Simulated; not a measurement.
# CH6GaNO2: a spread of methods and bases, part 2 of 2

Gaussian basis; the settings change from run to run.

## Step 7: PBE/def2-mTZVPP

Set apart from the defaults: multiplicity 3, finite nuclei, D3(BJ) dispersion, high accuracy.

Input file in.yaml:

```yaml
crystal:
  periodic: [false, false, false]
  atoms:
    - {symbol: C, position_ang: [-1.248516, -1.377308, 0.966319]}
    - {symbol: O, position_ang: [-0.460609, -0.214446, 1.063103]}
    - {symbol: Ga, position_ang: [0.421581, 0.453137, -0.319962]}
    - {symbol: N, position_ang: [1.509120, 1.877764, -0.068346]}
    - {symbol: O, position_ang: [0.222816, -0.428553, -1.858744]}
    - {symbol: H, position_ang: [-2.281639, -1.148269, 1.250708]}
    - {symbol: H, position_ang: [-1.261365, -1.808208, -0.041214]}
    - {symbol: H, position_ang: [-0.869101, -2.139164, 1.656535]}
    - {symbol: H, position_ang: [1.420523, 2.418103, 0.776675]}
    - {symbol: H, position_ang: [1.800754, 2.453456, -0.840065]}
    - {symbol: H, position_ang: [0.746446, -0.086521, -2.585008]}
basis:
  gaussian: {orbitals: def2-mTZVPP, nuclear_model: gaussian}
magnetization: {spin_polarized: true, initial_magnetization: 2}
hamiltonian: {xc: {name: PBE}, dispersion: d3bj}
accuracy: high
output: {forces: true}
```

Run with:

```bash
$ dft run in.yaml --threads 4 --pin off --events-out ev --progress --plain --max-ram 10444MiB
```

Log (excerpt; [...] marks lines left out):

```text
Functional definition: PBE
  name "PBE"
  cite "Perdew, Burke & Ernzerhof, Phys. Rev. Lett. 77, 3865 (1996) doi:10.1103/PhysRevLett.77.3865"
  parent pbe
[...]
3231 factors; integrals over basis functions are off by at most 2.3e-8 eV
[...]
mean field -59080.69456673 eV, -2171.1754789943 hartree, gradient 2.2e-8 eV, S^2 2.003011; 8 other end points of the search recorded, 0 dependent functions left out
[...]
reference -59080.69457098 eV, -2171.1754791505 hartree; 34, 32 occupied and 123, 125 virtual orbitals, 3231 factors
Total energy: -59080.86849318 eV, -2171.1818706733 hartree
Atom 0 at    -1.248516    -1.377308     0.966319 Å, force    -0.121550    -0.016302    -0.409209 eV/Å
Atom 1 at    -0.460609    -0.214446     1.063103 Å, force    -1.127063    -1.143664     2.629874 eV/Å
Atom 2 at     0.421581     0.453137    -0.319962 Å, force    -0.488064    -0.334656    -1.608944 eV/Å
Atom 3 at     1.509120     1.877764    -0.068346 Å, force     1.156186     1.317262     0.561344 eV/Å
Atom 4 at     0.222816    -0.428553    -1.858744 Å, force    -0.677668    -1.405131    -0.817782 eV/Å
Atom 5 at    -2.281639    -1.148269     1.250708 Å, force    -0.284636     0.065789     0.264814 eV/Å
Atom 6 at    -1.261365    -1.808208    -0.041214 Å, force     0.074198    -0.028769    -0.292192 eV/Å
Atom 7 at    -0.869101    -2.139164     1.656535 Å, force     0.093490    -0.147222     0.385666 eV/Å
Atom 8 at     1.420523     2.418103     0.776675 Å, force     0.158949     0.691568     1.015115 eV/Å
Atom 9 at     1.800754     2.453456    -0.840065 Å, force     0.633084     0.668274    -0.915932 eV/Å
Atom 10 at     0.746446    -0.086521    -2.585008 Å, force     0.583073     0.332850    -0.812754 eV/Å
Dipole moment:     0.190130     0.247655     0.198626 e Å
```

Run time: 24 s. Hardware: 4 threads of Arm Neoverse V1, shared host; peak memory 0.76 GiB.

Largest force 3.081 eV/Å, dipole 1.78 D, ⟨S²⟩ 2.003.

## Step 8: r2SCAN50/x2c-TZVPPall

This run has charge -1, multiplicity 2, atoms shaken by 0.03 Å.

Input file in.yaml:

```yaml
crystal:
  periodic: [false, false, false]
  atoms:
    - {symbol: C, position_ang: [-1.240667, -1.381000, 0.967786]}
    - {symbol: O, position_ang: [-0.458989, -0.229973, 1.033157]}
    - {symbol: Ga, position_ang: [0.448616, 0.445640, -0.324430]}
    - {symbol: N, position_ang: [1.492362, 1.895475, -0.047318]}
    - {symbol: O, position_ang: [0.274508, -0.450118, -1.863031]}
    - {symbol: H, position_ang: [-2.267310, -1.203966, 1.257994]}
    - {symbol: H, position_ang: [-1.258614, -1.816119, -0.051779]}
    - {symbol: H, position_ang: [-0.901484, -2.083824, 1.651836]}
    - {symbol: H, position_ang: [1.424374, 2.425597, 0.746479]}
    - {symbol: H, position_ang: [1.743796, 2.404413, -0.837129]}
    - {symbol: H, position_ang: [0.787110, -0.087381, -2.541824]}
basis:
  gaussian: {orbitals: x2c-TZVPPall}
total_charge: -1
magnetization: {spin_polarized: true, initial_magnetization: 1}
hamiltonian: {xc: {name: r2SCAN50}}
```

The command is unchanged.

Log (excerpt; [...] marks lines left out):

```text
Functional definition: r2SCAN50
  name "r2SCAN50"
  cite "Bursch, Neugebauer, Ehlert & Grimme, J. Chem. Phys. 156, 134105 (2022) doi:10.1063/5.0086040"
  cite "Furness, Kaplan, Ning, Perdew & Sun, J. Phys. Chem. Lett. 11, 8208 (2020) doi:10.1021/acs.jpclett.0c02405"
  cite "Furness, Kaplan, Ning, Perdew & Sun, J. Phys. Chem. Lett. 11, 9248 (2020) doi:10.1021/acs.jpclett.0c03077"
  parent r2scan
[...]
1548 factors; their error is unknown
[...]
mean field -59613.68920356 eV, -2190.7626706208 hartree, gradient 2.3e-5 eV, S^2 0.754078; 2 other end points of the search recorded, 0 dependent functions left out
reference -59613.68921288 eV, -2190.7626709635 hartree; 34, 33 occupied and 222, 223 virtual orbitals, 1548 factors
Total energy: -59613.68921288 eV, -2190.7626709635 hartree
Relativity: scalar
```

It took 22 s on 4 threads of Arm Neoverse V1, shared host; peak memory 1 GiB.

⟨S²⟩ 0.754.

## Step 9: rPW86-PBE/STO-3G

This run has atoms shaken by 0.08 Å, a point charge of -1.00 e beside it, D4 dispersion.

Input file in.yaml:

```yaml
crystal:
  periodic: [false, false, false]
  atoms:
    - {symbol: C, position_ang: [-1.151668, -1.460590, 0.915746]}
    - {symbol: O, position_ang: [-0.344336, -0.306351, 0.991242]}
    - {symbol: Ga, position_ang: [0.382134, 0.555696, -0.382310]}
    - {symbol: N, position_ang: [1.526984, 1.913076, -0.138629]}
    - {symbol: O, position_ang: [0.240704, -0.396743, -1.818000]}
    - {symbol: H, position_ang: [-2.363056, -1.204499, 1.404551]}
    - {symbol: H, position_ang: [-1.281334, -1.987951, -0.138603]}
    - {symbol: H, position_ang: [-0.919415, -2.159820, 1.580944]}
    - {symbol: H, position_ang: [1.496499, 2.402405, 0.802083]}
    - {symbol: H, position_ang: [1.689991, 2.588083, -0.919255]}
    - {symbol: H, position_ang: [0.757998, -0.074915, -2.599363]}
basis:
  gaussian: {orbitals: STO-3G, point_charges: [{charge: -1.00, position_ang: [5.738, -0.433, 0.818]}]}
hamiltonian: {xc: {name: rPW86-PBE}, dispersion: d4}
```

Launched as before.

Log:

```text
Functional definition: rPW86-PBE
  name "rPW86-PBE"
  cite "Murray, Lee & Langreth, J. Chem. Theory Comput. 5, 2754 (2009) doi:10.1021/ct900365q"
  cite "Perdew, Burke & Ernzerhof, Phys. Rev. Lett. 77, 3865 (1996) doi:10.1103/PhysRevLett.77.3865"
  parent pbe
  exchange = rpw86_x
  correlation = pbe_c
556 factors; integrals over basis functions are off by at most 6.2e-5 eV
mean field evaluation 1: about -57261.1333 eV, gradient 3.3e2 eV
mean field evaluation 2: about -57983.8639 eV, gradient 1.4e2 eV
mean field evaluation 4: about -58207.3957 eV, gradient 2.2e2 eV
mean field evaluation 8: about -58152.5953 eV, gradient 3.5e2 eV
mean field evaluation 16: about -58425.2320 eV, gradient 2.0e-3 eV
mean field -58425.23197761 eV, -2147.0876731327 hartree, gradient 1.5e-5 eV, S^2 0.000000; 0 other end points of the search recorded, 0 dependent functions left out
reference -58425.23206041 eV, -2147.0876761755 hartree; 33, 33 occupied and 11, 11 virtual orbitals, 556 factors
Total energy: -58425.46373383 eV, -2147.0961900166 hartree
```

Run time: 1.6 s. Hardware: 4 threads of Arm Neoverse V1, shared host.

## Step 10: r2SCAN0/aug-pcseg-2

Options: multiplicity 3, restricted open-shell orbitals, coordinates scaled by 1.05, a grid of angular degree 23, D3(BJ) with three-body dispersion, high accuracy.

Input file in.yaml:

```yaml
crystal:
  periodic: [false, false, false]
  atoms:
    - {symbol: C, position_ang: [-1.310942, -1.446173, 1.014635]}
    - {symbol: O, position_ang: [-0.483640, -0.225168, 1.116258]}
    - {symbol: Ga, position_ang: [0.442660, 0.475794, -0.335960]}
    - {symbol: N, position_ang: [1.584576, 1.971652, -0.071764]}
    - {symbol: O, position_ang: [0.233957, -0.449980, -1.951682]}
    - {symbol: H, position_ang: [-2.395721, -1.205683, 1.313243]}
    - {symbol: H, position_ang: [-1.324434, -1.898619, -0.043274]}
    - {symbol: H, position_ang: [-0.912556, -2.246122, 1.739362]}
    - {symbol: H, position_ang: [1.491549, 2.539008, 0.815509]}
    - {symbol: H, position_ang: [1.890792, 2.576128, -0.882068]}
    - {symbol: H, position_ang: [0.783768, -0.090848, -2.714258]}
basis:
  gaussian: {orbitals: aug-pcseg-2, final_grid: {core_spheres: 8, valence_spheres: 7, degree: 23}}
magnetization: {spin_polarized: false, initial_magnetization: 2}
hamiltonian: {xc: {name: r2SCAN0}, dispersion: d3bjatm}
accuracy: high
output: {forces: true}
```

The command is unchanged.

Log (excerpt; [...] marks lines left out):

```text
Functional definition: r2SCAN0
  name "r2SCAN0"
  cite "Bursch, Neugebauer, Ehlert & Grimme, J. Chem. Phys. 156, 134105 (2022) doi:10.1063/5.0086040"
  cite "Furness, Kaplan, Ning, Perdew & Sun, J. Phys. Chem. Lett. 11, 8208 (2020) doi:10.1021/acs.jpclett.0c02405"
  cite "Furness, Kaplan, Ning, Perdew & Sun, J. Phys. Chem. Lett. 11, 9248 (2020) doi:10.1021/acs.jpclett.0c03077"
  parent r2scan
[...]
5808 factors; integrals over basis functions are off by at most 4.4e-9 eV
[...]
mean field -59091.68330014 eV, -2171.5793074988 hartree, gradient 3.1e-8 eV, S^2 2.000000; 5 other end points of the search recorded, 0 dependent functions left out
[...]
reference -59091.68331630 eV, -2171.5793080923 hartree; 34, 32 occupied and 347, 349 virtual orbitals, 5808 factors
Total energy: -59091.73961868 eV, -2171.5813771670 hartree
[...]
Atom 1 at    -0.483640    -0.225168     1.116258 Å, force    -0.378525    -1.298837    -0.899083 eV/Å
Atom 2 at     0.442660     0.475794    -0.335960 Å, force    -2.461263    -3.184064    -0.846681 eV/Å
Atom 3 at     1.584576     1.971652    -0.071764 Å, force     0.626712     2.818578     0.508585 eV/Å
Atom 4 at     0.233957    -0.449980    -1.951682 Å, force     1.439551     1.263857    -0.581390 eV/Å
Atom 5 at    -2.395721    -1.205683     1.313243 Å, force     1.783148    -0.255867    -0.451578 eV/Å
Atom 6 at    -1.324434    -1.898619    -0.043274 Å, force     0.115216     0.824719     1.622111 eV/Å
Atom 7 at    -0.912556    -2.246122     1.739362 Å, force    -0.523342     1.371994    -1.106377 eV/Å
Atom 8 at     1.491549     2.539008     0.815509 Å, force     0.502710    -0.387867    -0.625271 eV/Å
Atom 9 at     1.890792     2.576128    -0.882068 Å, force     0.174628    -0.438413     0.659757 eV/Å
Atom 10 at     0.783768    -0.090848    -2.714258 Å, force    -1.221543    -0.739496     1.793336 eV/Å
Dipole moment:     0.520379     0.527754     0.041566 e Å
```

Wall time 3.1 min (4 threads of Arm Neoverse V1, shared host); peak memory 5.9 GiB.

Largest force 4.113 eV/Å, dipole 3.57 D.

## Step 11: All runs side by side

| level | charge | multiplicity | geometry | functions | energy (eV) | time |
| --- | --- | --- | --- | --- | --- | --- |
| RPBE/ANO-RCC-VTZP | 0 | 1 | relaxed | 247 | -59622.317 | 8 s |
| PBE-QIDH/aug-cc-pVDZ | -1 | 2 | shaken | 182 | -59065.272 | 30 s |
| wB97/cc-pVTZ | 0 | 1 | relaxed | 247 | -59105.347 | 7.5 s |
| RPBE/def2-TZVPD | 0 | 1 | relaxed | 262 | -59099.651 | 1.8 s |
| SVWN5/def2-SVPD | 0 | 1 | shaken | 172 | -58951.145 | 1.8 s |
| PBE/def2-mTZVPP | 0 | 3 | relaxed | 157 | -59080.868 | 24 s |
| r2SCAN50/x2c-TZVPPall | -1 | 2 | shaken | 256 | -59613.689 | 22 s |
| rPW86-PBE/STO-3G | 0 | 1 | shaken, point charge | 44 | -58425.464 | 1.6 s |
| r2SCAN0/aug-pcseg-2 | 0 | 3 | scaled | 381 | -59091.740 | 3.1 min |

## Step 12: Outcome

This closing draws on all 2 parts.

| quantity | value |
| --- | --- |
| runs | 9 |
| quickest | rPW86-PBE/STO-3G, 1.6 s |
| slowest | r2SCAN0/aug-pcseg-2, 3.1 min |
| spread of total energies, same state and geometry | 522.7 eV |

What this shows: Run time spans a factor of 115, from rPW86-PBE/STO-3G to r2SCAN0/aug-pcseg-2. The jobs differ in tasks and options as well as level. The totals spread over 523 eV; they can't be compared across methods or bases. Some of these runs are scalar-relativistic and others not, which shifts the totals of all-electron atoms past neon by several eV an atom and more; core potentials, where a basis has them, take the core out of the total altogether. At the PBE0-D4/def2-TZVP geometry and in the same state, the sound runs without point charges leave forces up to 0.78 eV/Å (RPBE/ANO-RCC-VTZP).
